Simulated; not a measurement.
# The series with 46 electrons, Pd to Cn⁶⁶⁺

What does a rising nuclear charge do to the levels of a fixed set of electrons? The series is run ion by ion, all in [Kr] 4d10.

Program: a radial shooting solver on a logarithmic mesh, Libxc functionals. Level of theory: Dirac Kohn-Sham, LDA (Slater exchange, Perdew-Wang correlation), spin-unpolarised, spherical densities, finite nucleus. These are calculated values, not measurements, unless marked.

## Step 1: Starting point

* electrons: 46
* ions: Pd, In³⁺, Te⁶⁺, Cs⁹⁺, Ce¹²⁺, Pm¹⁵⁺, Gd¹⁸⁺, Ho²¹⁺, Yb²⁴⁺, Ta²⁷⁺, Os³⁰⁺, Au³³⁺, Pb³⁶⁺, At³⁹⁺, Ra⁴²⁺, Pa⁴⁵⁺, Pu⁴⁸⁺, Bk⁵¹⁺, Fm⁵⁴⁺, Lr⁵⁷⁺, Sg⁶⁰⁺, Mt⁶³⁺, Cn⁶⁶⁺
* configuration: [Kr] 4d10

Outer shells as boxes (Hund's rule):

[Kr] 4d10
```
[Kr] core
4d [↑↓][↑↓][↑↓][↑↓][↑↓]
```

## Step 2: Pd

Settings of this run:

```text
Z 46
configuration [Kr] 4d10
relativity Dirac
functional lda,pw
spin unpolarised
j_filling average
nucleus finite rms 4.5318 fm
c 137.035999084
```

## Step 3: In³⁺

Settings of this run:

```text
Z 49
configuration [Kr] 4d10 5s0 5p0 4f0
relativity Dirac
functional lda,pw
spin unpolarised
j_filling average
nucleus finite rms 4.6156 fm
c 137.035999084
```

## Step 4: Te⁶⁺

Settings of this run:

```text
Z 52
configuration [Kr] 4d10 5s0 5p0 4f0
relativity Dirac
functional lda,pw
spin unpolarised
j_filling average
nucleus finite rms 4.7423 fm
c 137.035999084
```

## Step 5: Cs⁹⁺

Settings of this run:

```text
Z 55
configuration [Kr] 4d10 5s0 5p0 4f0
relativity Dirac
functional lda,pw
spin unpolarised
j_filling average
nucleus finite rms 4.8041 fm
c 137.035999084
```

## Step 6: Ce¹²⁺

Settings of this run:

```text
Z 58
configuration [Kr] 4d10 5s0 5p0 4f0
relativity Dirac
functional lda,pw
spin unpolarised
j_filling average
nucleus finite rms 4.8771 fm
c 137.035999084
```

## Step 7: Pm¹⁵⁺

Settings of this run:

```text
Z 61
configuration [Kr] 4d10 5s0 5p0 4f0
relativity Dirac
functional lda,pw
spin unpolarised
j_filling average
nucleus finite rms 4.962 fm
c 137.035999084
```

## Step 8: Gd¹⁸⁺

Settings of this run:

```text
Z 64
configuration [Kr] 4d10 5s0 5p0 4f0
relativity Dirac
functional lda,pw
spin unpolarised
j_filling average
nucleus finite rms 5.1569 fm
c 137.035999084
```

## Step 9: Ho²¹⁺

Settings of this run:

```text
Z 67
configuration [Kr] 4d10 5s0 5p0 4f0
relativity Dirac
functional lda,pw
spin unpolarised
j_filling average
nucleus finite rms 5.2022 fm
c 137.035999084
```

## Step 10: Yb²⁴⁺

Settings of this run:

```text
Z 70
configuration [Kr] 4d10 5s0 5p0 4f0
relativity Dirac
functional lda,pw
spin unpolarised
j_filling average
nucleus finite rms 5.3108 fm
c 137.035999084
```

## Step 11: Ta²⁷⁺

Settings of this run:

```text
Z 73
configuration [Kr] 4d10 5s0 5p0 4f0
relativity Dirac
functional lda,pw
spin unpolarised
j_filling average
nucleus finite rms 5.3507 fm
c 137.035999084
```

## Step 12: Os³⁰⁺

Settings of this run:

```text
Z 76
configuration [Kr] 4d10 5s0 5p0 4f0
relativity Dirac
functional lda,pw
spin unpolarised
j_filling average
nucleus finite rms 5.4126 fm
c 137.035999084
```

## Step 13: Au³³⁺

Settings of this run:

```text
Z 79
configuration [Kr] 4d10 5s0 5p0 4f0
relativity Dirac
functional lda,pw
spin unpolarised
j_filling average
nucleus finite rms 5.4371 fm
c 137.035999084
```

## Step 14: Pb³⁶⁺

Settings of this run:

```text
Z 82
configuration [Kr] 4d10 5s0 5p0 4f0
relativity Dirac
functional lda,pw
spin unpolarised
j_filling average
nucleus finite rms 5.5012 fm
c 137.035999084
```

## Step 15: At³⁹⁺

Settings of this run:

```text
Z 85
configuration [Kr] 4d10 5s0 5p0 4f0
relativity Dirac
functional lda,pw
spin unpolarised
j_filling average
nucleus finite rms 5.5391 fm
c 137.035999084
```

## Step 16: Ra⁴²⁺

Settings of this run:

```text
Z 88
configuration [Kr] 4d10 5s0 5p0 4f0
relativity Dirac
functional lda,pw
spin unpolarised
j_filling average
nucleus finite rms 5.7211 fm
c 137.035999084
```

## Step 17: Pa⁴⁵⁺

Settings of this run:

```text
Z 91
configuration [Kr] 4d10 5s0 5p0 4f0
relativity Dirac
functional lda,pw
spin unpolarised
j_filling average
nucleus finite rms 5.6995 fm
c 137.035999084
```

## Step 18: Pu⁴⁸⁺

Settings of this run:

```text
Z 94
configuration [Kr] 4d10 5s0 5p0 4f0
relativity Dirac
functional lda,pw
spin unpolarised
j_filling average
nucleus finite rms 5.8948 fm
c 137.035999084
```

## Step 19: Bk⁵¹⁺

Settings of this run:

```text
Z 97
configuration [Kr] 4d10 5s0 5p0 4f0
relativity Dirac
functional lda,pw
spin unpolarised
j_filling average
nucleus finite rms 5.8153 fm
c 137.035999084
```

## Step 20: Fm⁵⁴⁺

Settings of this run:

```text
Z 100
configuration [Kr] 4d10 5s0 5p0 4f0
relativity Dirac
functional lda,pw
spin unpolarised
j_filling average
nucleus finite rms 5.8852 fm
c 137.035999084
```

## Step 21: Lr⁵⁷⁺

Settings of this run:

```text
Z 103
configuration [Kr] 4d10 5s0 5p0 4f0
relativity Dirac
functional lda,pw
spin unpolarised
j_filling average
nucleus finite rms 5.9465 fm
c 137.035999084
```

## Step 22: Sg⁶⁰⁺

Settings of this run:

```text
Z 106
configuration [Kr] 4d10 5s0 5p0 4f0
relativity Dirac
functional lda,pw
spin unpolarised
j_filling average
nucleus finite rms 5.9666 fm
c 137.035999084
```

## Step 23: Mt⁶³⁺

Settings of this run:

```text
Z 109
configuration [Kr] 4d10 5s0 5p0 4f0
relativity Dirac
functional lda,pw
spin unpolarised
j_filling average
nucleus finite rms 6.0196 fm
c 137.035999084
```

## Step 24: Cn⁶⁶⁺

Settings of this run:

```text
Z 112
configuration [Kr] 4d10 5s0 5p0 4f0
relativity Dirac
functional lda,pw
spin unpolarised
j_filling average
nucleus finite rms 6.0716 fm
c 137.035999084
```

Before running it: what results should come out? Wanted: for each run, ion; E; ε(4s1/2); ε(4p1/2); ε(4p3/2); ε(4d3/2); ε(4d5/2); <r>(4d5/2).

The runs gave:

| ion | E (hartree) | ε(4s1/2) (eV) | ε(4p1/2) (eV) | ε(4p3/2) (eV) | ε(4d3/2) (eV) | ε(4d5/2) (eV) | <r>(4d5/2) (bohr) |
| --- | --- | --- | --- | --- | --- | --- | --- |
| Pd | -5042.08357 | -85.384 | -54.435 | -49.939 | -4.580 | -4.141 | 1.607 |
| In³⁺ | -5875.89699 | -149.16 | -112.43 | -105.70 | -48.658 | -47.763 | 1.158 |
| Te⁶⁺ | -6782.74255 | -237.06 | -194.00 | -184.10 | -114.80 | -113.26 | 0.9495 |
| Cs⁹⁺ | -7763.4661 | -344.81 | -295.07 | -280.93 | -199.28 | -196.86 | 0.8159 |
| Ce¹²⁺ | -8819.2712 | -471.29 | -414.60 | -394.96 | -300.94 | -297.35 | 0.7195 |
| Pm¹⁵⁺ | -9951.6036 | -616.20 | -552.34 | -525.68 | -419.27 | -414.20 | 0.6456 |
| Gd¹⁸⁺ | -11162.0929 | -779.55 | -708.31 | -672.87 | -554.02 | -547.08 | 0.5864 |
| Ho²¹⁺ | -12452.6830 | -961.55 | -882.69 | -836.40 | -705.08 | -695.82 | 0.5379 |
| Yb²⁴⁺ | -13825.4165 | -1162.5 | -1075.8 | -1016.3 | -872.38 | -860.30 | 0.4971 |
| Ta²⁷⁺ | -15282.7169 | -1382.8 | -1288.1 | -1212.4 | -1055.9 | -1040.5 | 0.4623 |
| Os³⁰⁺ | -16827.1843 | -1623.0 | -1520.0 | -1425.0 | -1255.8 | -1236.2 | 0.4322 |
| Au³³⁺ | -18461.8463 | -1883.7 | -1772.1 | -1654.0 | -1471.9 | -1447.6 | 0.4059 |
| Pb³⁶⁺ | -20189.9560 | -2165.5 | -2045.0 | -1899.5 | -1704.5 | -1674.6 | 0.3826 |
| At³⁹⁺ | -22015.3736 | -2469.3 | -2339.7 | -2161.6 | -1953.6 | -1917.2 | 0.3619 |
| Ra⁴²⁺ | -23941.8999 | -2795.8 | -2656.8 | -2440.5 | -2219.3 | -2175.4 | 0.3434 |
| Pa⁴⁵⁺ | -25975.3583 | -3146.2 | -2997.5 | -2736.3 | -2501.7 | -2449.2 | 0.3266 |
| Pu⁴⁸⁺ | -28119.7051 | -3521.6 | -3362.9 | -3049.0 | -2800.9 | -2738.6 | 0.3115 |
| Bk⁵¹⁺ | -30383.7299 | -3923.4 | -3754.5 | -3378.9 | -3117.2 | -3043.6 | 0.2976 |
| Fm⁵⁴⁺ | -32772.3952 | -4353.0 | -4173.7 | -3726.1 | -3450.5 | -3364.4 | 0.2850 |
| Lr⁵⁷⁺ | -35295.0428 | -4812.2 | -4622.4 | -4090.8 | -3801.1 | -3700.8 | 0.2733 |
| Sg⁶⁰⁺ | -37962.1575 | -5303.1 | -5103.0 | -4473.0 | -4169.2 | -4053.0 | 0.2626 |
| Mt⁶³⁺ | -40784.3080 | -5827.9 | -5617.9 | -4873.1 | -4554.8 | -4420.9 | 0.2526 |
| Cn⁶⁶⁺ | -43775.6337 | -6389.4 | -6170.4 | -5291.2 | -4958.3 | -4804.6 | 0.2434 |

**Reading.** Between Pd and Cn⁶⁶⁺, 4d5/2 binds 1160 times more strongly and its mean radius falls by a factor 6.60. The order of these tabulated levels, which need not hold every outer shell, does not change along the series. The configuration is held, so it need not be the ground state of every ion.

Timing: 23 timed runs behind this took 0.06 to 0.07 s of wall time each (median 0.06 s), on one thread (processor not recorded).
